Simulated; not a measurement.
**FH₄N₂NbO: single points with varied inputs**

Aim: run FH₄N₂NbO under a spread of inputs, and see what each costs and gives.

Method: the settings change from run to run; program: unnamed code, Gaussian basis.

### 1 The geometry

The structure was relaxed beforehand with PBE0-D4 in a triple-zeta def2 set. Nb takes a core potential in def2 sets; no spin-orbit term is included.

9 atoms, charge 0, spin multiplicity 1.

Atoms are counted from 1 here; the program's logs count them from 0.

Bond lengths: N1–Nb2 1.970 Å, N1–H6 1.010 Å, N1–H7 1.010 Å, Nb2–N3 1.970 Å, Nb2–O4 1.692 Å, Nb2–F5 1.890 Å, N3–H8 1.010 Å, N3–H9 1.010 Å. Angles: Nb2–N1–H6 124.1°, Nb2–N1–H7 125.7°, H6–N1–H7 110.0°, N1–Nb2–N3 111.7°, N1–Nb2–O4 106.9°, N1–Nb2–F5 109.3°, N3–Nb2–O4 106.9°, N3–Nb2–F5 109.3°, O4–Nb2–F5 112.6°, Nb2–N3–H8 125.7°, Nb2–N3–H9 124.2°, H8–N3–H9 110.0°.

As a file:

```xyz
9
FH4N2NbO
N    -1.34939   -0.97096   -0.26086
Nb    0.39789   -0.10530   -0.53757
N     0.86091    1.09433    0.95422
O     1.55952   -1.33535   -0.55995
F     0.35752    0.88492   -2.14719
H    -1.47928   -1.96754   -0.16559
H    -2.22991   -0.49344   -0.12860
H     0.31285    1.88256    1.26913
H     1.65838    0.96438    1.55941
```

### 2 rPW86-PBE/def2-mTZVPP

This run has atoms shaken by 0.03 Å, D3(BJ) with three-body dispersion, high accuracy.

Contents of in.yaml:

```yaml
crystal:
  periodic: [false, false, false]
  atoms:
    - {symbol: N, position_ang: [-1.318555, -0.953002, -0.227040]}
    - {symbol: Nb, position_ang: [0.414724, -0.056989, -0.528708]}
    - {symbol: N, position_ang: [0.879039, 1.095010, 1.003406]}
    - {symbol: O, position_ang: [1.563392, -1.345952, -0.551047]}
    - {symbol: F, position_ang: [0.424591, 0.857973, -2.152775]}
    - {symbol: H, position_ang: [-1.498449, -1.914130, -0.162331]}
    - {symbol: H, position_ang: [-2.253758, -0.486611, -0.121673]}
    - {symbol: H, position_ang: [0.291627, 1.884836, 1.313573]}
    - {symbol: H, position_ang: [1.649810, 0.953021, 1.527098]}
basis:
  gaussian: {orbitals: def2-mTZVPP}
hamiltonian: {xc: {name: rPW86-PBE}, dispersion: d3bjatm}
accuracy: high
```

On the command line:

```
> dft run in.yaml --threads 4 --pin off --events-out ev --progress --plain --max-ram 10444MiB
```

Log:

```text
Functional definition: rPW86-PBE
  name "rPW86-PBE"
  cite "Murray, Lee & Langreth, J. Chem. Theory Comput. 5, 2754 (2009) doi:10.1021/ct900365q"
  cite "Perdew, Burke & Ernzerhof, Phys. Rev. Lett. 77, 3865 (1996) doi:10.1103/PhysRevLett.77.3865"
  parent pbe
  exchange = rpw86_x
  correlation = pbe_c
3021 factors; integrals over basis functions are off by at most 1.9e-8 eV
mean field evaluation 1: about -9355.1005 eV, gradient 1.3e2 eV
mean field evaluation 2: about -9042.5724 eV, gradient 3.6e2 eV
mean field evaluation 4: about -9373.3836 eV, gradient 8.7e1 eV
mean field evaluation 8: about -9386.0178 eV, gradient 5.5e0 eV
mean field evaluation 16: about -9386.0693 eV, gradient 5.5e-3 eV
mean field -9386.06930456 eV, -344.9316848365 hartree, gradient 6.0e-8 eV, S^2 0.000000; 0 other end points of the search recorded, 0 dependent functions left out
reference -9386.06932631 eV, -344.9316856356 hartree; 24, 24 occupied and 125, 125 virtual orbitals, 3021 factors
Total energy: -9386.24949907 eV, -344.9383068624 hartree
```

Wall time 9 s (4 threads of Arm Neoverse V2, shared host); peak memory 0.76 GiB.

### 3 r2SCANh/x2c-TZVPPall

Set apart from the defaults: a point charge of 1.00 e beside it.

Contents of in.yaml:

```yaml
crystal:
  periodic: [false, false, false]
  atoms:
    - {symbol: N, position_ang: [-1.349389, -0.970964, -0.260860]}
    - {symbol: Nb, position_ang: [0.397893, -0.105299, -0.537572]}
    - {symbol: N, position_ang: [0.860911, 1.094332, 0.954217]}
    - {symbol: O, position_ang: [1.559520, -1.335351, -0.559949]}
    - {symbol: F, position_ang: [0.357521, 0.884917, -2.147190]}
    - {symbol: H, position_ang: [-1.479281, -1.967538, -0.165586]}
    - {symbol: H, position_ang: [-2.229911, -0.493442, -0.128600]}
    - {symbol: H, position_ang: [0.312851, 1.882561, 1.269133]}
    - {symbol: H, position_ang: [1.658384, 0.964383, 1.559407]}
basis:
  gaussian: {orbitals: x2c-TZVPPall, point_charges: [{charge: 1.00, position_ang: [6.628, 0.681, -0.642]}]}
hamiltonian: {xc: {name: r2SCANh}}
```

The command is unchanged.

Log, cut to the lines that bear on the results:

```text
Functional definition: r2SCANh
  name "r2SCANh"
  cite "Bursch, Neugebauer, Ehlert & Grimme, J. Chem. Phys. 156, 134105 (2022) doi:10.1063/5.0086040"
  cite "Furness, Kaplan, Ning, Perdew & Sun, J. Phys. Chem. Lett. 11, 8208 (2020) doi:10.1021/acs.jpclett.0c02405"
  cite "Furness, Kaplan, Ning, Perdew & Sun, J. Phys. Chem. Lett. 11, 9248 (2020) doi:10.1021/acs.jpclett.0c03077"
  parent r2scan
[...]
1444 factors; their error is unknown
[...]
mean field -111754.64515408 eV, -4106.9074593933 hartree, gradient 2.9e-5 eV, S^2 0.000000; 0 other end points of the search recorded, 0 dependent functions left out
reference -111754.64517933 eV, -4106.9074603213 hartree; 38, 38 occupied and 221, 221 virtual orbitals, 1444 factors
Total energy: -111754.64517933 eV, -4106.9074603213 hartree
Relativity: scalar
```

Wall time 6.5 s (4 threads of Arm Neoverse V2, shared host); peak memory 0.64 GiB.

### 4 SPW92/def2-TZVPD

Options: atoms shaken by 0.15 Å.

Contents of in.yaml:

```yaml
crystal:
  periodic: [false, false, false]
  atoms:
    - {symbol: N, position_ang: [-1.272940, -0.683735, -0.334310]}
    - {symbol: Nb, position_ang: [0.335697, -0.016825, -0.468637]}
    - {symbol: N, position_ang: [0.794237, 1.215432, 0.896806]}
    - {symbol: O, position_ang: [1.790014, -1.366447, -0.627330]}
    - {symbol: F, position_ang: [0.397943, 1.053340, -2.380004]}
    - {symbol: H, position_ang: [-1.467008, -1.817344, -0.181393]}
    - {symbol: H, position_ang: [-1.983534, -0.591785, 0.015882]}
    - {symbol: H, position_ang: [0.044389, 1.962175, 1.567237]}
    - {symbol: H, position_ang: [1.588727, 0.859433, 1.550868]}
basis:
  gaussian: {orbitals: def2-TZVPD}
hamiltonian: {xc: {name: SPW92}}
output: {forces: true}
```

The command is unchanged.

Log, cut to the lines that bear on the results:

```text
Functional definition: SPW92
  name "SPW92"
  cite "Dirac, Proc. Camb. Phil. Soc. 26, 376 (1930) doi:10.1017/S0305004100016108"
  cite "Slater, Phys. Rev. 81, 385 (1951) doi:10.1103/PhysRev.81.385"
  cite "Perdew & Wang, Phys. Rev. B 45, 13244 (1992) doi:10.1103/PhysRevB.45.13244"
[...]
1261 factors; their error is unknown
[...]
mean field -9303.83099739 eV, -341.9094827910 hartree, gradient 3.7e-5 eV, S^2 0.000000; 0 other end points of the search recorded, 0 dependent functions left out
[...]
reference -9303.83106087 eV, -341.9094851237 hartree; 24, 24 occupied and 206, 206 virtual orbitals, 1261 factors
Total energy: -9303.83106087 eV, -341.9094851237 hartree
Atom 0 at    -1.272940    -0.683735    -0.334310 Å, force    10.106402    -9.823581    -6.461952 eV/Å
Atom 1 at     0.335697    -0.016825    -0.468637 Å, force    12.148088    -0.248007    -6.679092 eV/Å
Atom 2 at     0.794237     1.215432     0.896806 Å, force    -1.388157     2.429061     4.934885 eV/Å
Atom 3 at     1.790014    -1.366447    -0.627330 Å, force    -5.313490     4.380090     1.047767 eV/Å
Atom 4 at     0.397943     1.053340    -2.380004 Å, force    -0.322159    -1.694289     3.356287 eV/Å
Atom 5 at    -1.467008    -1.817344    -0.181393 Å, force     1.695779     2.289388    -1.190589 eV/Å
Atom 6 at    -1.983534    -0.591785     0.015882 Å, force   -18.548565     4.508180     8.691084 eV/Å
Atom 7 at     0.044389     1.962175     1.567237 Å, force     2.951827    -2.830957    -2.589647 eV/Å
Atom 8 at     1.588727     0.859433     1.550868 Å, force    -1.329726     0.990115    -1.108743 eV/Å
Dipole moment:    -1.061151     0.094242     1.250556 e Å
```

Run time: 1.6 s. Hardware: 4 threads of Arm Neoverse V2, shared host.

Largest force 20.974 eV/Å, dipole 7.89 D.

### 5 BHLYP/cc-pVTZ-DK

This run has D3(BJ) with three-body dispersion, relativity set to none.

Contents of in.yaml:

```yaml
crystal:
  periodic: [false, false, false]
  atoms:
    - {symbol: N, position_ang: [-1.349389, -0.970964, -0.260860]}
    - {symbol: Nb, position_ang: [0.397893, -0.105299, -0.537572]}
    - {symbol: N, position_ang: [0.860911, 1.094332, 0.954217]}
    - {symbol: O, position_ang: [1.559520, -1.335351, -0.559949]}
    - {symbol: F, position_ang: [0.357521, 0.884917, -2.147190]}
    - {symbol: H, position_ang: [-1.479281, -1.967538, -0.165586]}
    - {symbol: H, position_ang: [-2.229911, -0.493442, -0.128600]}
    - {symbol: H, position_ang: [0.312851, 1.882561, 1.269133]}
    - {symbol: H, position_ang: [1.658384, 0.964383, 1.559407]}
basis:
  gaussian: {orbitals: cc-pVTZ-DK}
hamiltonian: {xc: {name: BHLYP}, dispersion: d3bjatm, pseudopotentials: {relativity: none}}
output: {forces: true}
```

Launched as before.

Log, cut to the lines that bear on the results:

```text
Functional definition: BHLYP
  name "BHLYP"
  cite "Becke, J. Chem. Phys. 98, 1372 (1993) doi:10.1063/1.464304"
  cite "Becke, Phys. Rev. A 38, 3098 (1988) doi:10.1103/PhysRevA.38.3098"
  cite "Lee, Yang & Parr, Phys. Rev. B 37, 785 (1988) doi:10.1103/PhysRevB.37.785"
[...]
1841 factors; their error is unknown
[...]
mean field -108523.98242434 eV, -3988.1827938972 hartree, gradient 1.3e-5 eV, S^2 0.000000; 0 other end points of the search recorded, 0 dependent functions left out
[...]
reference -108523.98265433 eV, -3988.1828023491 hartree; 38, 38 occupied and 215, 215 virtual orbitals, 1841 factors
WARN: the results are in doubt because the basis set is contracted for relativity, which is off
Total energy: -108524.26326933 eV, -3988.1931147602 hartree
Atom 0 at    -1.349389    -0.970964    -0.260860 Å, force    -0.154629    -0.021565     0.056286 eV/Å
Atom 1 at     0.397893    -0.105299    -0.537572 Å, force     1.281696    -1.573693     0.343331 eV/Å
Atom 2 at     0.860911     1.094332     0.954217 Å, force    -0.022609     0.102225     0.128962 eV/Å
Atom 3 at     1.559520    -1.335351    -0.559949 Å, force    -1.305044     1.374274     0.038137 eV/Å
Atom 4 at     0.357521     0.884917    -2.147190 Å, force    -0.049773     0.156366    -0.175248 eV/Å
Atom 5 at    -1.479281    -1.967538    -0.165586 Å, force     0.010007     0.392453    -0.040222 eV/Å
Atom 6 at    -2.229911    -0.493442    -0.128600 Å, force     0.316329    -0.223125    -0.044892 eV/Å
Atom 7 at     0.312851     1.882561     1.269133 Å, force     0.239961    -0.294663    -0.086852 eV/Å
Atom 8 at     1.658384     0.964383     1.559407 Å, force    -0.315938     0.087728    -0.219501 eV/Å
Dipole moment:    -0.543910     0.231222     0.596420 e Å
In doubt: the basis set is contracted for relativity, which is off
```

Run time: 7 s. Hardware: 4 threads of Arm Neoverse V2, shared host; peak memory 0.93 GiB.

Largest force 2.058 eV/Å, dipole 4.03 D. The log holds a warning on this run.

### 6 revPBE/ANO-RCC-VTZP

This run has D3(BJ) dispersion, high accuracy.

Changes to in.yaml since step 5:

```diff
@@ -13,4 +13,4 @@
 basis:
-  gaussian: {orbitals: cc-pVTZ-DK}
-hamiltonian: {xc: {name: BHLYP}, dispersion: d3bjatm, pseudopotentials: {relativity: none}}
-output: {forces: true}
+  gaussian: {orbitals: ANO-RCC-VTZP}
+hamiltonian: {xc: {name: revPBE}, dispersion: d3bj}
+accuracy: high
```

Same command.

Log:

```text
Functional definition: revPBE
  name "revPBE"
  cite "Zhang & Yang, Phys. Rev. Lett. 80, 890 (1998) doi:10.1103/PhysRevLett.80.890"
  cite "Perdew, Burke & Ernzerhof, Phys. Rev. Lett. 77, 3865 (1996) doi:10.1103/PhysRevLett.77.3865"
  parameter kappa = 1.245
  parameter beta = 0.06672455060314922
  exchange = pbe_x(kappa = kappa, mu = beta*pi^2/3)
  correlation = pbe_c(beta = beta)
4718 factors; integrals over basis functions are off by at most 4.6e-9 eV
mean field evaluation 1: about -111722.7126 eV, gradient 1.3e2 eV
mean field evaluation 2: about -111451.3517 eV, gradient 3.7e2 eV
mean field evaluation 4: about -111740.8929 eV, gradient 7.4e1 eV
mean field evaluation 8: about -111750.1223 eV, gradient 2.8e0 eV
mean field evaluation 16: about -111750.1379 eV, gradient 1.6e-3 eV
mean field -111750.13794384 eV, -4106.7418224720 hartree, gradient 4.7e-8 eV, S^2 0.000000; 0 other end points of the search recorded, 0 dependent functions left out
reference -111750.13795517 eV, -4106.7418228886 hartree; 38, 38 occupied and 206, 206 virtual orbitals, 4718 factors
Total energy: -111750.56424750 eV, -4106.7574888425 hartree
Relativity: scalar
```

Wall time 91 s (4 threads of Arm Neoverse V2, shared host); peak memory 2 GiB.

### 7 CAM-B3LYP/def2-mTZVP

Options: atoms shaken by 0.15 Å, D3(BJ) with three-body dispersion.

Contents of in.yaml:

```yaml
crystal:
  periodic: [false, false, false]
  atoms:
    - {symbol: N, position_ang: [-1.254485, -0.964667, -0.151167]}
    - {symbol: Nb, position_ang: [0.600493, 0.159115, -1.033370]}
    - {symbol: N, position_ang: [0.885547, 1.016132, 0.729069]}
    - {symbol: O, position_ang: [1.599418, -1.353232, -0.721158]}
    - {symbol: F, position_ang: [0.017963, 0.816050, -1.994499]}
    - {symbol: H, position_ang: [-1.609709, -1.879157, -0.255965]}
    - {symbol: H, position_ang: [-2.373047, -0.684449, -0.352405]}
    - {symbol: H, position_ang: [0.388412, 2.100315, 1.359672]}
    - {symbol: H, position_ang: [1.688475, 1.074580, 1.226119]}
basis:
  gaussian: {orbitals: def2-mTZVP}
hamiltonian: {xc: {name: CAM-B3LYP}, dispersion: d3bjatm}
output: {forces: true}
```

Launched as before.

Log, cut to the lines that bear on the results:

```text
Functional definition: CAM-B3LYP
  name "CAM-B3LYP"
  cite "Yanai, Tew & Handy, Chem. Phys. Lett. 393, 51 (2004) doi:10.1016/j.cplett.2004.06.011"
  cite "Iikura, Tsuneda, Yanai & Hirao, J. Chem. Phys. 115, 3540 (2001) doi:10.1063/1.1383587"
  cite "Becke, Phys. Rev. A 38, 3098 (1988) doi:10.1103/PhysRevA.38.3098"
  cite "Lee, Yang & Parr, Phys. Rev. B 37, 785 (1988) doi:10.1103/PhysRevB.37.785"
  cite "Vosko, Wilk & Nusair, Can. J. Phys. 58, 1200 (1980) doi:10.1139/p80-159"
[...]
  # Exact exchange under (alpha + beta erf(omega r))/r, Becke's under what is left of 1/r.
[...]
1100 factors; their error is unknown
361 factors; integrals over basis functions are off by at most 1.5e-5 eV
[...]
mean field -9344.61054175 eV, -343.4081034047 hartree, gradient 4.3e-5 eV, S^2 0.000000; 0 other end points of the search recorded, 0 dependent functions left out
[...]
Total energy: -9344.76855446 eV, -343.4139102647 hartree
Atom 0 at    -1.254485    -0.964667    -0.151167 Å, force    -3.138151     3.315474    -1.657261 eV/Å
Atom 1 at     0.600493     0.159115    -1.033370 Å, force    29.934439   -40.745605    62.317147 eV/Å
Atom 2 at     0.885547     1.016132     0.729069 Å, force    -4.316361     6.135025     0.856669 eV/Å
Atom 3 at     1.599418    -1.353232    -0.721158 Å, force     0.152718     1.065856    -3.012896 eV/Å
Atom 4 at     0.017963     0.816050    -1.994499 Å, force   -32.641236    36.830807   -57.463421 eV/Å
Atom 5 at    -1.609709    -1.879157    -0.255965 Å, force     1.627540    -2.478393    -0.269666 eV/Å
Atom 6 at    -2.373047    -0.684449    -0.352405 Å, force     3.570778     0.989159     0.435908 eV/Å
Atom 7 at     0.388412     2.100315     1.359672 Å, force     1.297122    -4.134562    -3.086809 eV/Å
Atom 8 at     1.688475     1.074580     1.226119 Å, force     3.513151    -0.977760     1.880330 eV/Å
Dipole moment:    -0.260711     1.309441    -0.717537 e Å
```

It took 2 s on 4 threads of Arm Neoverse V2, shared host.

Largest force 80.248 eV/Å, dipole 7.28 D.

### 8 rPW86-PBE/def2-SVP

Contents of in.yaml:

```yaml
crystal:
  periodic: [false, false, false]
  atoms:
    - {symbol: N, position_ang: [-1.349389, -0.970964, -0.260860]}
    - {symbol: Nb, position_ang: [0.397893, -0.105299, -0.537572]}
    - {symbol: N, position_ang: [0.860911, 1.094332, 0.954217]}
    - {symbol: O, position_ang: [1.559520, -1.335351, -0.559949]}
    - {symbol: F, position_ang: [0.357521, 0.884917, -2.147190]}
    - {symbol: H, position_ang: [-1.479281, -1.967538, -0.165586]}
    - {symbol: H, position_ang: [-2.229911, -0.493442, -0.128600]}
    - {symbol: H, position_ang: [0.312851, 1.882561, 1.269133]}
    - {symbol: H, position_ang: [1.658384, 0.964383, 1.559407]}
basis:
  gaussian: {orbitals: def2-SVP}
hamiltonian: {xc: {name: rPW86-PBE}}
```

Launched as before.

Log:

```text
Functional definition: rPW86-PBE
  name "rPW86-PBE"
  cite "Murray, Lee & Langreth, J. Chem. Theory Comput. 5, 2754 (2009) doi:10.1021/ct900365q"
  cite "Perdew, Burke & Ernzerhof, Phys. Rev. Lett. 77, 3865 (1996) doi:10.1103/PhysRevLett.77.3865"
  parent pbe
  exchange = rpw86_x
  correlation = pbe_c
1144 factors; their error is unknown
mean field evaluation 1: about -9350.3949 eV, gradient 1.2e2 eV
mean field evaluation 2: about -9080.1726 eV, gradient 3.2e2 eV
mean field evaluation 4: about -9372.6229 eV, gradient 4.9e1 eV
mean field evaluation 8: about -9376.9510 eV, gradient 3.4e0 eV
mean field evaluation 16: about -9376.9246 eV, gradient 3.8e-3 eV
mean field -9376.92456819 eV, -344.5956219731 hartree, gradient 5.5e-5 eV, S^2 0.000000; 0 other end points of the search recorded, 0 dependent functions left out
reference -9376.92473231 eV, -344.5956280045 hartree; 24, 24 occupied and 83, 83 virtual orbitals, 1144 factors
Total energy: -9376.92473231 eV, -344.5956280045 hartree
```

It took 2.1 s on 4 threads of Arm Neoverse V2, shared host.

### 9 All runs side by side

| level | charge | multiplicity | geometry | functions | energy (eV) | time |
| --- | --- | --- | --- | --- | --- | --- |
| rPW86-PBE/def2-mTZVPP | 0 | 1 | shaken | 149 | -9386.249 | 9 s |
| r2SCANh/x2c-TZVPPall | 0 | 1 | relaxed, point charge | 259 | -111754.645 | 6.5 s |
| SPW92/def2-TZVPD | 0 | 1 | shaken | 230 | -9303.831 | 1.6 s |
| BHLYP/cc-pVTZ-DK | 0 | 1 | relaxed | 253 | -108524.263 | 7 s |
| revPBE/ANO-RCC-VTZP | 0 | 1 | relaxed | 244 | -111750.564 | 91 s |
| CAM-B3LYP/def2-mTZVP | 0 | 1 | shaken | 126 | -9344.769 | 2 s |
| rPW86-PBE/def2-SVP | 0 | 1 | relaxed | 107 | -9376.925 | 2.1 s |

### 10 Summary of results

```
                                         quantity                      value
                                             runs                          7
                                         quickest    SPW92/def2-TZVPD, 1.6 s
                                          slowest  revPBE/ANO-RCC-VTZP, 91 s
spread of total energies, same state and geometry                102373.6 eV
```

In words: revPBE/ANO-RCC-VTZP took 58 times as long as SPW92/def2-TZVPD. The jobs differ in tasks and options as well as level. The totals spread over 102374 eV; they can't be compared across methods or bases. 
